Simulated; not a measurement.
# GaLiH₂ (singlet): one geometry, many settings

Aim: run GaLiH₂ (singlet) at one geometry under a spread of methods and options, and see what each costs and gives.

Program: an electronic-structure code, Gaussian basis. Level of theory: the settings change from run to run. These are calculated values, not measurements.

39 further runs of the same task are left out: 15 for a known fault of the program, 8 that didn't finish, 16 set aside as unsound or not needed. Runs told in other sessions of the task aren't counted.

### 1 The system

The geometry is a PBE0/def2-TZVP stationary point (not a proven minimum) of the parent state, kept for this charge and spin. No spin-orbit coupling is included. The filled d shell of Ga may be among the frozen orbitals whatever the setting's name suggests.

4 atoms, charge 0, spin multiplicity 1.

Atoms are counted from 1 here; the program's logs count them from 0.

Bond lengths: Ga1–Li2 2.341 Å, Ga1–H3 1.647 Å, Ga1–H4 1.647 Å, Li2–H3 1.857 Å, Li2–H4 1.857 Å. Angles: Li2–Ga1–H3 52.0°, Li2–Ga1–H4 52.0°, H3–Ga1–H4 101.2°, Ga1–Li2–H3 44.4°, Ga1–Li2–H4 44.4°, H3–Li2–H4 86.5°, Ga1–H3–Li2 83.6°, Ga1–H4–Li2 83.6°.

As a file:

```mol
GaH2Li
  3D, bonds by distance, orders not assigned

  4  5  0  0  0  0  0  0  0  0999 V2000
   -0.0009    0.0000    0.2325 Ga  0  0
   -0.0579   -0.0000   -2.1075 Li  0  0
    0.2316   -1.2723   -0.7865 H   0  0
    0.2316    1.2723   -0.7865 H   0  0
  1  2  8  0
  1  3  8  0
  1  4  8  0
  2  3  8  0
  2  4  8  0
M  END
```

### 2 MP2 on RHF/6-31G

The input, in.yaml:

```yaml
crystal:
  periodic: [false, false, false]
  atoms:
    - {symbol: Ga, position_ang: [-0.000932, 0.000000, 0.232544]}
    - {symbol: Li, position_ang: [-0.057897, -0.000001, -2.107496]}
    - {symbol: H, position_ang: [0.231589, -1.272323, -0.786532]}
    - {symbol: H, position_ang: [0.231589, 1.272322, -0.786533]}
basis:
  gaussian: {orbitals: 6-31G, fitting: {mean_field: def2-universal-jkfit}}
magnetization: {spin_polarized: false}
correlation: {method: mp2, electrons: all}
scf: {lower_state_search: light}
output: {forces: true}
```

Launch:

```sh
> dft run in.yaml --threads 1 --pin off --events-out ev --progress --plain --max-ram 2393MiB
```

The program printed:

```text
Functional definition: HF
  name "HF"
  cite "Fock, Z. Phys. 61, 126 (1930) doi:10.1007/BF01340294"
  parent pbe
  exchange = exact_x
  correlation = 0
353 factors; integrals over basis functions are off by at most 8.8e-2 eV
mean field evaluation 1: about -52557.5560 eV, gradient 6.5e0 eV
mean field evaluation 2: about -52557.8149 eV, gradient 1.7e0 eV
mean field evaluation 4: about -52557.8513 eV, gradient 2.3e-1 eV
mean field evaluation 8: about -52552.4903 eV, gradient 1.1e1 eV
mean field evaluation 16: about -52557.3570 eV, gradient 7.4e0 eV
mean field -52557.85217980 eV, -1931.4654426160 hartree, gradient 1.5e-6 eV, S^2 0.000000; 1 other end points of the search recorded, 0 dependent functions left out; unrestricted orbitals would lower it
reference -52557.85217980 eV, -1931.4654426160 hartree; 18, 18 occupied and 24, 24 virtual orbitals, 353 factors
second order -7.36685039 eV of doubles, -0.00000000 eV of singles
the calculation of the forces begins
Total energy: -52565.21903020 eV, -1931.7361693745 hartree
Atom 0 at    -0.000932     0.000000     0.232544 Å, force    -0.322394     0.000002     4.003473 eV/Å
Atom 1 at    -0.057897    -0.000001    -2.107496 Å, force     0.174699    -0.000001    -1.283571 eV/Å
Atom 2 at     0.231589    -1.272323    -0.786532 Å, force     0.073847    -0.356897    -1.359951 eV/Å
Atom 3 at     0.231589     1.272322    -0.786533 Å, force     0.073847     0.356896    -1.359951 eV/Å
Dipole moment:    -0.114782    -0.000001    -1.269256 e Å
```

Run time: 0.36 s. Hardware: 1 thread of AMD EPYC 9B14, shared host.

### 3 HF/aug-cc-pVDZ

Edit in.yaml of step 2 so:

```diff
@@ -8,6 +8,6 @@
 basis:
-  gaussian: {orbitals: 6-31G, fitting: {mean_field: def2-universal-jkfit}}
+  gaussian: {orbitals: aug-cc-pVDZ, fitting: {mean_field: def2-universal-jkfit}}
 magnetization: {spin_polarized: false}
-correlation: {method: mp2, electrons: all}
+hamiltonian: {xc: hf}
 scf: {lower_state_search: light}
-output: {forces: true}
+output: {orbitals: {seedname: orbitals}}
```

The command is unchanged.

The program printed:

```text
Functional definition: HF
  name "HF"
  cite "Fock, Z. Phys. 61, 126 (1930) doi:10.1007/BF01340294"
  parent pbe
  exchange = exact_x
  correlation = 0
353 factors; integrals over basis functions are off by at most 4.9e-1 eV
mean field evaluation 1: about -52565.8750 eV, gradient 8.0e0 eV
mean field evaluation 2: about -52566.2967 eV, gradient 2.4e0 eV
mean field evaluation 4: about -52566.3665 eV, gradient 2.8e-1 eV
mean field evaluation 8: about -52561.5644 eV, gradient 1.3e1 eV
mean field -52566.36874636 eV, -1931.7784206644 hartree, gradient 1.3e-5 eV, S^2 0.000000; 0 other end points of the search recorded, 0 dependent functions left out
reference -52566.36874636 eV, -1931.7784206644 hartree; 18, 18 occupied and 59, 59 virtual orbitals, 353 factors
Total energy: -52566.36874636 eV, -1931.7784206644 hartree
```

Run time: 0.24 s. Hardware: 1 thread of AMD EPYC 9B14, shared host.

### 4 MRCISD+Q(relaxed)(2,2)/6-31G

The input, in.yaml:

```yaml
crystal:
  periodic: [false, false, false]
  atoms:
    - {symbol: Ga, position_ang: [-0.000932, 0.000000, 0.232544]}
    - {symbol: Li, position_ang: [-0.057897, -0.000001, -2.107496]}
    - {symbol: H, position_ang: [0.231589, -1.272323, -0.786532]}
    - {symbol: H, position_ang: [0.231589, 1.272322, -0.786533]}
basis:
  gaussian: {orbitals: 6-31G}
correlation: {method: fic_mrcisd_q_relaxed, electrons: outside_noble_gas, active_space: {window: {electrons: 2, orbitals: 2}}}
scf: {lower_state_search: off}
```

Same command.

The program printed (excerpt; [...] marks lines left out):

```text
Functional definition: HF
  name "HF"
  cite "Fock, Z. Phys. 61, 126 (1930) doi:10.1007/BF01340294"
  parent pbe
[...]
440 factors; integrals over basis functions are off by at most 5.0e-4 eV
[...]
mean field -52557.85572168 eV, -1931.4655727775 hartree, gradient 2.2e-6 eV, S^2 0.000000; 0 other end points of the search recorded, 0 dependent functions left out
reference -52557.85572168 eV, -1931.4655727775 hartree; 18, 18 occupied and 24, 24 virtual orbitals, 440 factors
state -52558.20641591 eV, -1931.4784605530 hartree
contracted CI cycle   1: correlation 0.00000000 eV, 0.0000000000 hartree, residual 7.75e0 eV
contracted CI cycle   2: correlation -1.39372646 eV, -0.0512185027 hartree, residual 1.57e0 eV
contracted CI cycle   3: correlation -1.47370100 eV, -0.0541575127 hartree, residual 6.32e-1 eV
[...]
contracted CI cycle   6: correlation -1.49127277 eV, -0.0548032633 hartree, residual 7.18e-2 eV
contracted CI cycle   7: correlation -1.49147172 eV, -0.0548105746 hartree, residual 3.25e-2 eV
contracted CI cycle   8: correlation -1.49151165 eV, -0.0548120420 hartree, residual 1.50e-2 eV
contracted CI cycle   9: correlation -1.49152089 eV, -0.0548123817 hartree, residual 7.08e-3 eV
contracted CI cycle  10: correlation -1.49152311 eV, -0.0548124634 hartree, residual 3.71e-3 eV
contracted CI cycle  11: correlation -1.49152379 eV, -0.0548124884 hartree, residual 2.15e-3 eV
contracted CI cycle  12: correlation -1.49152400 eV, -0.0548124960 hartree, residual 1.12e-3 eV
contracted CI cycle  13: correlation -1.49152405 eV, -0.0548124977 hartree, residual 4.66e-4 eV
state -52558.20641591 eV, -1931.4784605530 hartree; corrected -52559.78245232 eV, -1931.5363788225 hartree
Total energy: -52559.78245232 eV, -1931.5363788225 hartree
Checks for a lower state left out: stability, starts, cluster_reference, orbital_swaps, neighbouring_geometries, increment
```

Wall time 0.69 s (1 thread of AMD EPYC 9B14, shared host).

From the report: 4 determinants; active occupations 1.92, 0.08.

### 5 CASCI(8,6)/STO-3G

Edit in.yaml of step 4 so:

```diff
@@ -8,4 +8,5 @@
 basis:
-  gaussian: {orbitals: 6-31G}
-correlation: {method: fic_mrcisd_q_relaxed, electrons: outside_noble_gas, active_space: {window: {electrons: 2, orbitals: 2}}}
+  gaussian: {orbitals: STO-3G}
+correlation: {active_space: {window: {electrons: 8, orbitals: 6}, fixed_orbitals: true, states: [{multiplicity: 1, weights: [1, 1, 1]}], root: 0}}
 scf: {lower_state_search: off}
+output: {forces: true}
```

Launched as before.

The program printed (excerpt; [...] marks lines left out):

```text
Functional definition: HF
  name "HF"
  cite "Fock, Z. Phys. 61, 126 (1930) doi:10.1007/BF01340294"
  parent pbe
[...]
331 factors; integrals over basis functions are off by at most 6.4e-8 eV
[...]
mean field -51954.24129243 eV, -1909.2831516471 hartree, gradient 1.3e-6 eV, S^2 0.000000; 0 other end points of the search recorded, 0 dependent functions left out
reference -51954.24129243 eV, -1909.2831516471 hartree; 18, 18 occupied and 7, 7 virtual orbitals, 331 factors
state -51955.61306343 eV, -1909.3335633015 hartree
state -51954.02645307 eV, -1909.2752564462 hartree
state -51953.11184892 eV, -1909.2416453637 hartree
[...]
Total energy: -51955.61306343 eV, -1909.3335633015 hartree
Atom 0 at    -0.000932     0.000000     0.232544 Å, force    -0.942657    -0.000001    -1.605239 eV/Å
Atom 1 at    -0.057897    -0.000001    -2.107496 Å, force    -0.220737     0.000001     3.600541 eV/Å
Atom 2 at     0.231589    -1.272323    -0.786532 Å, force     0.581697     0.574604    -0.997651 eV/Å
Atom 3 at     0.231589     1.272322    -0.786533 Å, force     0.581697    -0.574605    -0.997651 eV/Å
Dipole moment:     0.123511    -0.000000    -0.980716 e Å
Checks for a lower state left out: starts, cluster_reference, orbital_swaps, neighbouring_geometries, increment
```

Wall time 0.27 s (1 thread of AMD EPYC 9B14, shared host).

From the report: 125 determinants; active occupations (of the averaged states) 2.00, 1.99, 1.68, 1.46, 0.53, 0.33.

### 6 MP2 on UHF/def2-SVPD

The input, in.yaml:

```yaml
crystal:
  periodic: [false, false, false]
  atoms:
    - {symbol: Ga, position_ang: [-0.000932, 0.000000, 0.232544]}
    - {symbol: Li, position_ang: [-0.057897, -0.000001, -2.107496]}
    - {symbol: H, position_ang: [0.231589, -1.272323, -0.786532]}
    - {symbol: H, position_ang: [0.231589, 1.272322, -0.786533]}
basis:
  gaussian: {orbitals: def2-SVPD}
magnetization: {spin_polarized: true, initial_magnetization: 0}
correlation: {method: mp2, electrons: outside_noble_gas}
output: {forces: true}
```

The command is unchanged.

The program printed (excerpt; [...] marks lines left out):

```text
Functional definition: HF
  name "HF"
  cite "Fock, Z. Phys. 61, 126 (1930) doi:10.1007/BF01340294"
  parent pbe
[...]
686 factors; integrals over basis functions are off by at most 1.5e-3 eV
[...]
mean field -52560.53055322 eV, -1931.5638710235 hartree, gradient 1.8e-6 eV, S^2 0.549313; 9 other end points of the search recorded, 0 dependent functions left out
15 core orbitals not correlated: weight in the atoms' cores, before any rotation towards them, 0.998 or more for the frozen orbitals, at most 0.002 for the correlated occupied ones
reference -52560.53055322 eV, -1931.5638710235 hartree; 3, 3 occupied and 48, 48 virtual orbitals, 686 factors
second order -2.01242247 eV of doubles, -0.00000000 eV of singles
[...]
Total energy: -52562.54297569 eV, -1931.6378261854 hartree
Atom 0 at    -0.000932     0.000000     0.232544 Å, force    -0.310780     0.000001     3.174227 eV/Å
Atom 1 at    -0.057897    -0.000001    -2.107496 Å, force     0.151089    -0.000000    -0.766125 eV/Å
Atom 2 at     0.231589    -1.272323    -0.786532 Å, force     0.079845    -0.094740    -1.204051 eV/Å
Atom 3 at     0.231589     1.272322    -0.786533 Å, force     0.079845     0.094739    -1.204051 eV/Å
Dipole moment:    -0.070028    -0.000001    -1.384126 e Å
```

It took 3.8 s on 1 thread of AMD EPYC 9B14, shared host.

From the report: ⟨S²⟩ of the determinant 0.549 (pure singlet: 0.00). The determinant of MP2 (⟨S²⟩ 0.55) is far from a pure spin state, so its energy mixes those of several spin states; that is harmless only where they are near-degenerate.

### 7 CCSDT(Q)/B on RHF/6-31G

Edit in.yaml of step 6 so:

```diff
@@ -8,5 +8,4 @@
 basis:
-  gaussian: {orbitals: def2-SVPD}
-magnetization: {spin_polarized: true, initial_magnetization: 0}
-correlation: {method: mp2, electrons: outside_noble_gas}
-output: {forces: true}
+  gaussian: {orbitals: 6-31G}
+magnetization: {spin_polarized: false}
+correlation: {method: ccsdt_q_b, electrons: valence}
```

The command is unchanged.

The program printed (excerpt; [...] marks lines left out):

```text
Functional definition: HF
  name "HF"
  cite "Fock, Z. Phys. 61, 126 (1930) doi:10.1007/BF01340294"
  parent pbe
[...]
742 factors; integrals over basis functions are off by at most 2.1e-7 eV
[...]
mean field -52557.85595188 eV, -1931.4655812372 hartree, gradient 2.9e-6 eV, S^2 0.000000; 1 other end points of the search recorded, 0 dependent functions left out; unrestricted orbitals would lower it
9 core orbitals not correlated: weight in the atoms' cores, before any rotation towards them, 1.000 or more for the frozen orbitals, at most 0.000 for the correlated occupied ones
reference -52557.85595188 eV, -1931.4655812372 hartree; 9, 9 occupied and 24, 24 virtual orbitals, 742 factors
second order -6.01412770 eV of doubles, -0.00000000 eV of singles
cycle   1  -5.77548337 eV  change    2.4e-1 eV  update   8.2e-2
[...]
cycle  18  -6.20189067 eV  change   4.6e-10 eV  update   2.1e-6
perturbative correction 0.00014434 eV, 0.0000053043 hartree
Total energy: -52564.05769821 eV, -1931.6934912112 hartree
```

Wall time 9 s (1 thread of AMD EPYC 9B14, shared host); peak memory 0.29 GiB.

From the report: correlation -6.2017 eV; T1 0.017; largest double amplitude 0.08.

### 8 All runs side by side

Where basis and cores are those of an earlier FCI/6-31G run (-52559.7781 eV), and the records show the same count of frozen orbitals and kind of state, the miss against it is given; a blank cell means that this couldn't be shown.

```
                                        level         correlated  functions  energy (eV)  from FCI (meV)    time
                             MP2 on RHF/6-31G                all         42  -52565.2190                  0.36 s
                               HF/aug-cc-pVDZ                            77  -52566.3687                  0.24 s
                 MRCISD+Q(relaxed)(2,2)/6-31G  outside noble gas         42  -52559.7825            -4.3  0.69 s
CASCI(8,6)/STO-3G (lowest root of an average)                            25  -51955.6131                  0.27 s
                         MP2 on UHF/def2-SVPD  outside noble gas         66  -52562.5430                   3.8 s
                      CCSDT(Q)/B on RHF/6-31G            valence         42  -52564.0577                     9 s
```

### 9 What came out

| quantity | value |
| --- | --- |
| runs | 6 |
| quickest | HF/aug-cc-pVDZ, 0.24 s |
| slowest | CCSDT(Q)/B on RHF/6-31G, 9 s |

Total energies in different bases, with other cores or another treatment of relativity can't be set against each other. «valence» and «outside noble gas» are the program's key words; the logs give how many orbitals each freezes, and for Ga to Kr the 3d shell needn't follow the word's plain sense. CCSDT(Q)/B on RHF/6-31G took 38 times as long as HF/aug-cc-pVDZ; the jobs differ in more than the method.
